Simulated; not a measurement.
**Ge₂NH+ (doublet): the correlation ladder, cc-pVDZ**

Aim: climb from Hartree-Fock through coupled cluster and multireference methods for Ge₂NH+ (doublet) at one geometry and basis, and see what each rung misses.

Program: an electronic-structure code, Gaussian basis. Level of theory: cc-pVDZ, core rule «outside noble gas», up to 29 orbitals frozen. These are calculated values, not measurements.

The runs, in order: UHF; CCSD(T) on ROHF; CCSD(T) on UHF; BCCD(T) on ROHF; CISD as a restricted active space (open shells left free, so some higher excitations enter); CCSDT(Q) on ROHF; CCSDT(Q) on UHF; CASSCF and MRCISD+Q, 9 electrons in 9 orbitals; CASSCF and NEVPT2, 9 electrons in 9 orbitals.

20 further runs of the same task are left out: 9 that didn't finish, 11 set aside as unsound or not needed. Runs told in other sessions of the task aren't counted.

## 1. The geometry

The geometry is a PBE0/def2-TZVP stationary point (not a proven minimum) of the parent state, kept for this charge and spin. No spin-orbit coupling is included. The filled d shell of Ge may be among the frozen orbitals whatever the setting's name suggests.

4 atoms, charge 1, spin multiplicity 2.

Atoms are counted from 1 here; the program's logs count them from 0.

Bond lengths: Ge1–Ge2 2.332 Å, Ge2–N3 1.702 Å, N3–H4 1.020 Å. Angles: Ge1–Ge2–N3 168.8°, Ge2–N3–H4 114.3°.

In the tables R marks a restricted open-shell determinant and U an unrestricted one; 'frontier' is the active space of 9 electrons in 9 orbitals; energies count from the table's Hartree-Fock row.

## 2. UHF

Contents of in.yaml:

```yaml
crystal:
  periodic: [false, false, false]
  atoms:
    - {symbol: Ge, position_ang: [-0.000008, -0.121823, 2.729775]}
    - {symbol: Ge, position_ang: [-0.000015, -0.054440, 0.398639]}
    - {symbol: N, position_ang: [-0.000002, -0.335637, -1.280045]}
    - {symbol: H, position_ang: [0.000025, 0.511900, -1.848369]}
basis:
  gaussian: {orbitals: cc-pVDZ}
total_charge: 1
magnetization: {spin_polarized: true, initial_magnetization: 1}
hamiltonian: {xc: hf}
output: {orbitals: {seedname: orbitals}}
```

Launch:

```bash
dft run in.yaml --threads 1 --pin off --events-out ev --progress --plain --max-ram 2393MiB
```

What it wrote:

```text
Functional definition: HF
  name "HF"
  cite "Fock, Z. Phys. 61, 126 (1930) doi:10.1007/BF01340294"
  parent pbe
  exchange = exact_x
  correlation = 0
838 factors; integrals over basis functions are off by at most 9.1e-4 eV
mean field evaluation 1: about -114418.9629 eV, gradient 4.9e1 eV
mean field evaluation 2: about -114418.9707 eV, gradient 4.9e1 eV
mean field evaluation 4: about -114430.2981 eV, gradient 1.6e1 eV
mean field evaluation 8: about -114433.3108 eV, gradient 5.9e-1 eV
mean field evaluation 16: about -114434.0425 eV, gradient 6.2e-2 eV
mean field evaluation 32: about -114434.0424 eV, gradient 1.6e-4 eV
mean field evaluation 64: about -114429.7854 eV, gradient 1.3e1 eV
mean field evaluation 96: about -114433.6656 eV, gradient 1.6e0 eV
mean field evaluation 128: about -114432.2905 eV, gradient 3.6e0 eV
mean field evaluation 160: about -114433.8937 eV, gradient 6.4e-2 eV
mean field evaluation 192: about -114430.5804 eV, gradient 1.8e1 eV
mean field evaluation 224: about -114427.6596 eV, gradient 4.5e0 eV
mean field evaluation 256: about -114430.2836 eV, gradient 4.7e0 eV
mean field evaluation 288: about -114431.1111 eV, gradient 3.1e0 eV
mean field evaluation 320: about -114427.7927 eV, gradient 7.5e0 eV
mean field evaluation 352: about -114433.3186 eV, gradient 3.3e-1 eV
mean field evaluation 384: about -114428.4967 eV, gradient 9.0e0 eV
mean field evaluation 416: about -114433.2095 eV, gradient 2.8e0 eV
mean field -114434.04241475 eV, -4205.3734925622 hartree, gradient 1.5e-5 eV, S^2 1.530443; 14 other end points of the search recorded, 0 dependent functions left out
reference -114434.04241475 eV, -4205.3734925622 hartree; 36, 35 occupied and 37, 38 virtual orbitals, 838 factors
Total energy: -114434.04241475 eV, -4205.3734925622 hartree
```

It took 33 s on 1 thread of Arm Neoverse V1, shared host.

From the report: ⟨S²⟩ of the determinant 1.530 (pure doublet: 0.75). The determinant of HF (⟨S²⟩ 1.53) is far from a pure spin state, so its energy mixes those of several spin states; that is harmless only where they are near-degenerate.

## 3. CCSD(T) on ROHF

Changes to in.yaml since step 2:

```diff
@@ -10,4 +10,3 @@
 total_charge: 1
-magnetization: {spin_polarized: true, initial_magnetization: 1}
-hamiltonian: {xc: hf}
-output: {orbitals: {seedname: orbitals}}
+magnetization: {spin_polarized: false, initial_magnetization: 1}
+correlation: {method: ccsd_t, electrons: outside_noble_gas}
```

Same command.

What it wrote, shortened:

```text
Functional definition: HF
  name "HF"
  cite "Fock, Z. Phys. 61, 126 (1930) doi:10.1007/BF01340294"
  parent pbe
[...]
838 factors; integrals over basis functions are off by at most 9.1e-4 eV
[...]
mean field -114433.24608141 eV, -4205.3442278516 hartree, gradient 5.9e-6 eV, S^2 0.750000; 10 other end points of the search recorded, 0 dependent functions left out
[...]
determinant -114433.24608141 eV, -4205.3442278516 hartree, with singles and doubles -114442.42591197 eV, -4205.6815804027 hartree
determinant -114432.95856934 eV, -4205.3336619781 hartree, with singles and doubles -114442.11132367 eV, -4205.6700194959 hartree
determinant -114432.65041429 eV, -4205.3223374888 hartree, with singles and doubles -114442.00034974 eV, -4205.6659412792 hartree
determinant -114432.17778260 eV, -4205.3049685947 hartree, with singles and doubles -114440.43555321 eV, -4205.6084360672 hartree
[...]
determinant -114432.65041429 eV, -4205.3223374888 hartree, with singles and doubles -114442.07981021 eV, -4205.6688613975 hartree
determinant -114433.02641163 eV, -4205.3361551363 hartree, with singles and doubles -114442.40694186 eV, -4205.6808832639 hartree
determinant -114433.02641163 eV, -4205.3361551363 hartree, with singles and doubles -114442.40887233 eV, -4205.6809542074 hartree
unrestricted determinant -114434.04241475 eV, -4205.3734925622 hartree, S^2 1.5304
29 core orbitals not correlated: weight in the atoms' cores, before any rotation towards them, 0.998 or more for the frozen orbitals, at most 0.003 for the correlated occupied ones
reference -114433.24608141 eV, -4205.3442278516 hartree; 7, 6 occupied and 37, 38 virtual orbitals, 838 factors
second order -8.60187683 eV of doubles, -0.04315286 eV of singles
cycle   1  -9.18236808 eV  change   -1.6e-6 eV  update   5.1e-6
perturbative correction -0.53600017 eV, -0.0196976430 hartree
Total energy: -114442.96444966 eV, -4205.7013712977 hartree
```

Wall time 80 s (1 thread of Arm Neoverse V1, shared host).

From the report: correlation -9.7184 eV; T1 0.040; largest double amplitude 0.09.

## 4. CCSD(T) on UHF

Changes to in.yaml since step 3:

```diff
@@ -10,3 +10,3 @@
 total_charge: 1
-magnetization: {spin_polarized: false, initial_magnetization: 1}
+magnetization: {spin_polarized: true, initial_magnetization: 1}
 correlation: {method: ccsd_t, electrons: outside_noble_gas}
```

Launched as before.

What it wrote, shortened:

```text
Functional definition: HF
  name "HF"
  cite "Fock, Z. Phys. 61, 126 (1930) doi:10.1007/BF01340294"
  parent pbe
[...]
838 factors; integrals over basis functions are off by at most 9.1e-4 eV
[...]
mean field -114434.04241475 eV, -4205.3734925622 hartree, gradient 2.2e-6 eV, S^2 1.530443; 21 other end points of the search recorded, 0 dependent functions left out
determinant -114434.04241475 eV, -4205.3734925622 hartree, with singles and doubles -114442.27792440 eV, -4205.6761419595 hartree
determinant -114433.89500598 eV, -4205.3680753897 hartree, with singles and doubles -114442.26466771 eV, -4205.6756547852 hartree
determinant -114433.41310467 eV, -4205.3503658434 hartree, with singles and doubles -114441.83782911 eV, -4205.6599687562 hartree
determinant -114433.08749786 eV, -4205.3384000138 hartree, with singles and doubles -114440.82564931 eV, -4205.6227718345 hartree
[...]
determinant -114434.04241475 eV, -4205.3734925622 hartree, with singles and doubles -114442.41206921 eV, -4205.6810716904 hartree
determinant -114433.89500598 eV, -4205.3680753897 hartree, with singles and doubles -114442.39733922 eV, -4205.6805303732 hartree
determinant -114433.41310467 eV, -4205.3503658434 hartree, with singles and doubles -114442.03045763 eV, -4205.6670477236 hartree
determinant -114433.32084435 eV, -4205.3469753393 hartree, with singles and doubles -114442.42908645 eV, -4205.6816970626 hartree
29 core orbitals not correlated: weight in the atoms' cores, before any rotation towards them, 0.996 or more for the frozen orbitals, at most 0.005 for the correlated occupied ones
reference -114434.04241475 eV, -4205.3734925622 hartree; 7, 6 occupied and 37, 38 virtual orbitals, 838 factors
second order -6.90071277 eV of doubles, -0.00000000 eV of singles
cycle   1  -8.36965080 eV  change    3.7e-6 eV  update   4.9e-6
perturbative correction -0.45573450 eV, -0.0167479338 hartree
Total energy: -114442.86780005 eV, -4205.6978194898 hartree
```

It took 1.7 min on 1 thread of Arm Neoverse V1, shared host.

From the report: ⟨S²⟩ of the determinant 1.530 (pure doublet: 0.75); correlation -8.8254 eV; T1 0.090; largest double amplitude 0.13. The determinant of CCSD(T) (⟨S²⟩ 1.53) is far from a pure spin state, so its energy mixes those of several spin states; high orders of coupled cluster remove much of that, low ones don't.

## 5. BCCD(T) on ROHF

Changes to in.yaml since step 4:

```diff
@@ -10,3 +10,3 @@
 total_charge: 1
-magnetization: {spin_polarized: true, initial_magnetization: 1}
-correlation: {method: ccsd_t, electrons: outside_noble_gas}
+magnetization: {spin_polarized: false, initial_magnetization: 1}
+correlation: {method: bccd_t, electrons: outside_noble_gas}
```

Launched as before.

What it wrote, shortened:

```text
Functional definition: HF
  name "HF"
  cite "Fock, Z. Phys. 61, 126 (1930) doi:10.1007/BF01340294"
  parent pbe
[...]
838 factors; integrals over basis functions are off by at most 9.1e-4 eV
[...]
mean field -114433.24608141 eV, -4205.3442278516 hartree, gradient 5.9e-6 eV, S^2 0.750000; 10 other end points of the search recorded, 0 dependent functions left out
[...]
determinant -114433.24608141 eV, -4205.3442278516 hartree, with singles and doubles -114442.42591197 eV, -4205.6815804027 hartree
determinant -114432.95856934 eV, -4205.3336619781 hartree, with singles and doubles -114442.11132367 eV, -4205.6700194959 hartree
determinant -114432.65041429 eV, -4205.3223374888 hartree, with singles and doubles -114442.00034974 eV, -4205.6659412792 hartree
determinant -114432.17778260 eV, -4205.3049685947 hartree, with singles and doubles -114440.43555321 eV, -4205.6084360672 hartree
[...]
determinant -114432.65041429 eV, -4205.3223374888 hartree, with singles and doubles -114442.07981021 eV, -4205.6688613975 hartree
determinant -114433.02641163 eV, -4205.3361551363 hartree, with singles and doubles -114442.40694186 eV, -4205.6808832639 hartree
determinant -114433.02641163 eV, -4205.3361551363 hartree, with singles and doubles -114442.40887233 eV, -4205.6809542074 hartree
unrestricted determinant -114434.04241475 eV, -4205.3734925622 hartree, S^2 1.5304
29 core orbitals not correlated: weight in the atoms' cores, before any rotation towards them, 0.998 or more for the frozen orbitals, at most 0.003 for the correlated occupied ones
reference -114433.24608141 eV, -4205.3442278516 hartree; 7, 6 occupied and 37, 38 virtual orbitals, 838 factors
second order -8.60187683 eV of doubles, -0.04315286 eV of singles
cycle   1  -9.04974015 eV  change    1.3e-1 eV  update   4.8e-2
[...]
cycle  17  -9.11057031 eV  change   -4.7e-7 eV  update   7.9e-6
perturbative correction -0.60606452 eV, -0.0222724602 hartree
Total energy: -114442.96271624 eV, -4205.7013075956 hartree
```

It took 75 s on 1 thread of Arm Neoverse V1, shared host.

From the report: correlation -9.7166 eV; largest double amplitude 0.09.

## 6. CISD as a restricted active space (open shells left free, so some higher excitations enter)

Changes to in.yaml since step 5:

```diff
@@ -11,2 +11,2 @@
 magnetization: {spin_polarized: false, initial_magnetization: 1}
-correlation: {method: bccd_t, electrons: outside_noble_gas}
+correlation: {active_space: {ras: {orbitals: [6, 1, 37], electrons: 13, max_holes: 2, max_particles: 2}, fixed_orbitals: true}}
```

Same command.

What it wrote:

```text
Functional definition: HF
  name "HF"
  cite "Fock, Z. Phys. 61, 126 (1930) doi:10.1007/BF01340294"
  parent pbe
  exchange = exact_x
  correlation = 0
838 factors; integrals over basis functions are off by at most 9.1e-4 eV
mean field evaluation 1: about -114418.9181 eV, gradient 6.9e1 eV
mean field evaluation 2: about -114418.9259 eV, gradient 6.9e1 eV
mean field evaluation 4: about -114429.5454 eV, gradient 2.6e1 eV
mean field evaluation 8: about -114433.2360 eV, gradient 1.1e0 eV
mean field evaluation 16: about -114433.2200 eV, gradient 6.2e-1 eV
mean field evaluation 32: about -114432.9833 eV, gradient 3.3e-1 eV
mean field evaluation 64: about -114424.9052 eV, gradient 7.8e-1 eV
mean field evaluation 96: about -114432.6512 eV, gradient 1.7e-1 eV
mean field -114433.24608141 eV, -4205.3442278516 hartree, gradient 5.9e-6 eV, S^2 0.750000; 8 other end points of the search recorded, 0 dependent functions left out
reference -114433.24608141 eV, -4205.3442278516 hartree; 36, 35 occupied and 37, 38 virtual orbitals, 838 factors
state -114441.32031918 eV, -4205.6409506169 hartree
Total energy: -114441.32031918 eV, -4205.6409506169 hartree
```

It took 23 s on 1 thread of Arm Neoverse V1, shared host.

From the report: 128,582 determinants.

(Continued in part 2 of 2.)
